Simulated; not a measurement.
# CH7HfNO3: one molecule under many settings, part 2 of 2

Gaussian basis; the settings change from run to run.

## (6) rPW86-PBE/def2-TZVPD

Options: unrestricted orbitals, a point charge of -1.00 e beside it.

Contents of in.yaml:

```yaml
crystal:
  periodic: [false, false, false]
  atoms:
    - {symbol: C, position_ang: [1.151938, -1.416396, 1.086056]}
    - {symbol: N, position_ang: [0.940887, -0.621182, -0.105015]}
    - {symbol: Hf, position_ang: [-0.531503, 0.733104, -0.486597]}
    - {symbol: O, position_ang: [-2.121118, -0.148746, -1.183636]}
    - {symbol: O, position_ang: [0.177150, 1.928865, -1.837262]}
    - {symbol: O, position_ang: [-0.980480, 1.552947, 1.212634]}
    - {symbol: H, position_ang: [0.392188, -1.176579, 1.835363]}
    - {symbol: H, position_ang: [1.084224, -2.494813, 0.892205]}
    - {symbol: H, position_ang: [2.126432, -1.222106, 1.551550]}
    - {symbol: H, position_ang: [1.666877, -0.786023, -0.790109]}
    - {symbol: H, position_ang: [-2.523622, -0.970511, -1.447042]}
    - {symbol: H, position_ang: [0.117823, 2.556042, -2.549895]}
    - {symbol: H, position_ang: [-1.500796, 2.065398, 1.821748]}
basis:
  gaussian: {orbitals: def2-TZVPD, point_charges: [{charge: -1.00, position_ang: [6.687, -0.223, -0.279]}]}
magnetization: {spin_polarized: true, initial_magnetization: 0}
hamiltonian: {xc: {name: rPW86-PBE}}
output: {forces: true}
```

Run with:

```bash
$ dft run in.yaml --threads 4 --pin off --events-out ev --progress --plain --max-ram 11315MiB
```

Output, cut to the lines that bear on the results:

```text
Functional definition: rPW86-PBE
  name "rPW86-PBE"
  cite "Murray, Lee & Langreth, J. Chem. Theory Comput. 5, 2754 (2009) doi:10.1021/ct900365q"
  cite "Perdew, Burke & Ernzerhof, Phys. Rev. Lett. 77, 3865 (1996) doi:10.1103/PhysRevLett.77.3865"
  parent pbe
[...]
1629 factors; their error is unknown
[...]
mean field -10119.39559944 eV, -371.8809291067 hartree, gradient 8.1e-5 eV, S^2 0.000000; 0 other end points of the search recorded, 0 dependent functions left out
[...]
reference -10119.39577405 eV, -371.8809355234 hartree; 28, 28 occupied and 272, 272 virtual orbitals, 1629 factors
Total energy: -10119.39577405 eV, -371.8809355234 hartree
Atom 0 at     1.151938    -1.416396     1.086056 Å, force     0.145636    -0.179359     0.384766 eV/Å
Atom 1 at     0.940887    -0.621182    -0.105015 Å, force    -0.207546     0.060453    -0.191878 eV/Å
[...]
Atom 3 at    -2.121118    -0.148746    -1.183636 Å, force    -0.620254     0.072126    -0.184993 eV/Å
Atom 4 at     0.177150     1.928865    -1.837262 Å, force     0.156672     0.101061    -0.116375 eV/Å
Atom 5 at    -0.980480     1.552947     1.212634 Å, force    -0.006417     0.076161     0.413056 eV/Å
Atom 6 at     0.392188    -1.176579     1.835363 Å, force    -0.138977     0.025222     0.115139 eV/Å
Atom 7 at     1.084224    -2.494813     0.892205 Å, force     0.004289    -0.156997    -0.027222 eV/Å
Atom 8 at     2.126432    -1.222106     1.551550 Å, force     0.116131     0.006831    -0.008861 eV/Å
Atom 9 at     1.666877    -0.786023    -0.790109 Å, force     0.335894     0.010958    -0.182784 eV/Å
Atom 10 at    -2.523622    -0.970511    -1.447042 Å, force    -0.214731    -0.492901    -0.157097 eV/Å
Atom 11 at     0.117823     2.556042    -2.549895 Å, force     0.032496     0.369992    -0.423464 eV/Å
Atom 12 at    -1.500796     2.065398     1.821748 Å, force    -0.269611     0.305638     0.368463 eV/Å
Dipole moment:     0.179976    -0.071898    -0.062697 e Å
```

Run time: 22 s. Hardware: 4 threads of Arm Neoverse V2, shared host; peak memory 0.75 GiB.

Largest force 0.715 eV/Å, dipole 0.98 D, ⟨S²⟩ 0.000.

## (7) B2PLYP/def2-SVPD

This run has relativity set to none.

in.yaml: that of step 6 with these lines changed.

```diff
@@ -17,5 +17,3 @@
 basis:
-  gaussian: {orbitals: def2-TZVPD, point_charges: [{charge: -1.00, position_ang: [6.687, -0.223, -0.279]}]}
-magnetization: {spin_polarized: true, initial_magnetization: 0}
-hamiltonian: {xc: {name: rPW86-PBE}}
-output: {forces: true}
+  gaussian: {orbitals: def2-SVPD}
+hamiltonian: {xc: {name: B2PLYP}, pseudopotentials: {relativity: none}}
```

The command is unchanged.

Output, cut to the lines that bear on the results:

```text
Functional definition: B2PLYP
  name "B2PLYP"
  cite "Grimme, J. Chem. Phys. 124, 034108 (2006) doi:10.1063/1.2148954"
  cite "Becke, Phys. Rev. A 38, 3098 (1988) doi:10.1103/PhysRevA.38.3098"
  cite "Lee, Yang & Parr, Phys. Rev. B 37, 785 (1988) doi:10.1103/PhysRevB.37.785"
[...]
1933 factors; integrals over basis functions are off by at most 1.0e-3 eV
[...]
mean field -10067.53191888 eV, -369.9749740005 hartree, gradient 3.7e-6 eV, S^2 0.000000; 0 other end points of the search recorded, 0 dependent functions left out
5 core orbitals not correlated: weight in the atoms' cores, before any rotation towards them, 1.000 or more for the frozen orbitals, at most 0.000 for the correlated occupied ones
reference -10067.53213376 eV, -369.9749818973 hartree; 23, 23 occupied and 172, 172 virtual orbitals, 1933 factors
second order -39.70868484 eV of doubles, -0.00000000 eV of singles
Total energy: -10078.25347867 eV, -370.3689840554 hartree
```

Wall time 7 s (4 threads of Arm Neoverse V2, shared host); peak memory 0.65 GiB.

## (8) LC-wPBE/def2-mTZVP

Options: charge +1, multiplicity 2, high accuracy.

in.yaml: that of step 7 with these lines changed.

```diff
@@ -17,3 +17,7 @@
 basis:
-  gaussian: {orbitals: def2-SVPD}
-hamiltonian: {xc: {name: B2PLYP}, pseudopotentials: {relativity: none}}
+  gaussian: {orbitals: def2-mTZVP}
+total_charge: 1
+magnetization: {spin_polarized: true, initial_magnetization: 1}
+hamiltonian: {xc: {name: LC-wPBE}}
+accuracy: high
+output: {forces: true}
```

Launched as before.

Output, cut to the lines that bear on the results:

```text
Functional definition: LC-wPBE
  name "LC-wPBE"
  cite "Vydrov & Scuseria, J. Chem. Phys. 125, 234109 (2006) doi:10.1063/1.2409292"
  cite "Heyd & Scuseria, J. Chem. Phys. 120, 7274 (2004) doi:10.1063/1.1668634"
  cite "Ernzerhof & Perdew, J. Chem. Phys. 109, 3313 (1998) doi:10.1063/1.476928"
  cite "Perdew, Burke & Ernzerhof, Phys. Rev. Lett. 77, 3865 (1996) doi:10.1103/PhysRevLett.77.3865"
  parent pbe
[...]
3357 factors; integrals over basis functions are off by at most 8.1e-8 eV
893 factors; integrals over basis functions are off by at most 2.1e-8 eV
[...]
mean field -10084.60172876 eV, -370.6022779435 hartree, gradient 4.2e-8 eV, S^2 0.754586; 0 other end points of the search recorded, 0 dependent functions left out
[...]
reference -10084.60172876 eV, -370.6022779435 hartree; 28, 27 occupied and 139, 140 virtual orbitals, 3357 factors
[...]
Atom 3 at    -2.121118    -0.148746    -1.183636 Å, force     1.423140     0.386165     0.583057 eV/Å
Atom 4 at     0.177150     1.928865    -1.837262 Å, force    -0.034430    -1.080599     1.183134 eV/Å
Atom 5 at    -0.980480     1.552947     1.212634 Å, force     0.826048    -0.841224    -1.080498 eV/Å
Atom 6 at     0.392188    -1.176579     1.835363 Å, force     0.062894     0.005812    -0.154041 eV/Å
Atom 7 at     1.084224    -2.494813     0.892205 Å, force     0.198361     0.086233    -0.355650 eV/Å
Atom 8 at     2.126432    -1.222106     1.551550 Å, force     0.137867     0.005953    -0.383912 eV/Å
Atom 9 at     1.666877    -0.786023    -0.790109 Å, force     0.492943    -0.199897    -0.384157 eV/Å
Atom 10 at    -2.523622    -0.970511    -1.447042 Å, force    -0.393313    -0.291452    -0.198008 eV/Å
Atom 11 at     0.117823     2.556042    -2.549895 Å, force    -0.055081     0.335801    -0.375160 eV/Å
Atom 12 at    -1.500796     2.065398     1.821748 Å, force    -0.295859     0.295068     0.289944 eV/Å
Dipole moment:     0.838693    -0.970319     0.306142 e Å
```

Wall time 18 s (4 threads of Arm Neoverse V2, shared host); peak memory 1.2 GiB.

Largest force 5.803 eV/Å, ⟨S²⟩ 0.755.

## (9) BHLYP/def2-SVP

Options: the search for lower states set to off.

in.yaml: that of step 8 with these lines changed.

```diff
@@ -17,7 +17,4 @@
 basis:
-  gaussian: {orbitals: def2-mTZVP}
-total_charge: 1
-magnetization: {spin_polarized: true, initial_magnetization: 1}
-hamiltonian: {xc: {name: LC-wPBE}}
-accuracy: high
-output: {forces: true}
+  gaussian: {orbitals: def2-SVP}
+hamiltonian: {xc: {name: BHLYP}}
+scf: {lower_state_search: off}
```

Launched as before.

Output, cut to the lines that bear on the results:

```text
Functional definition: BHLYP
  name "BHLYP"
  cite "Becke, J. Chem. Phys. 98, 1372 (1993) doi:10.1063/1.464304"
  cite "Becke, Phys. Rev. A 38, 3098 (1988) doi:10.1103/PhysRevA.38.3098"
  cite "Lee, Yang & Parr, Phys. Rev. B 37, 785 (1988) doi:10.1103/PhysRevB.37.785"
[...]
1604 factors; their error is unknown
[...]
mean field -10080.72686715 eV, -370.4598794058 hartree, gradient 3.7e-6 eV, S^2 0.000000; 0 other end points of the search recorded, 0 dependent functions left out
reference -10080.72710630 eV, -370.4598881944 hartree; 28, 28 occupied and 109, 109 virtual orbitals, 1604 factors
Total energy: -10080.72710630 eV, -370.4598881944 hartree
Checks for a lower state left out: stability, starts, cluster_reference, orbital_swaps, neighbouring_geometries, increment
```

Run time: 1.2 s. Hardware: 4 threads of Arm Neoverse V2, shared host; peak memory 0.27 GiB.

## (10) The runs in one table

```
               level  charge  multiplicity               geometry  functions  energy (eV)   time
      PBE/def2-TZVPD       0             1                 scaled        300   -10089.640   26 s
      B97/def2-TZVPP       0             1   scaled, point charge        309   -10096.379   12 s
   BLYP/x2c-TZVPPall       0             1   shaken, point charge        350  -419174.931    6 s
        HF/def2-SVPD       0             3                 shaken        200   -10015.575   40 s
rPW86-PBE/def2-TZVPD       0             1  relaxed, point charge        300   -10119.396   22 s
    B2PLYP/def2-SVPD       0             1                relaxed        200   -10078.253    7 s
  LC-wPBE/def2-mTZVP       1             2                relaxed        167   -10084.602   18 s
      BHLYP/def2-SVP       0             1                relaxed        137   -10080.727  1.2 s
```

## (11) Outcome

The summary covers parts 1 to 2.

```
                                         quantity                  value
                                             runs                      8
                                         quickest  BHLYP/def2-SVP, 1.2 s
                                          slowest     HF/def2-SVPD, 40 s
spread of total energies, same state and geometry                 2.5 eV
```

In words: HF/def2-SVPD took 33 times as long as BHLYP/def2-SVP. The jobs differ in tasks and options as well as level. 
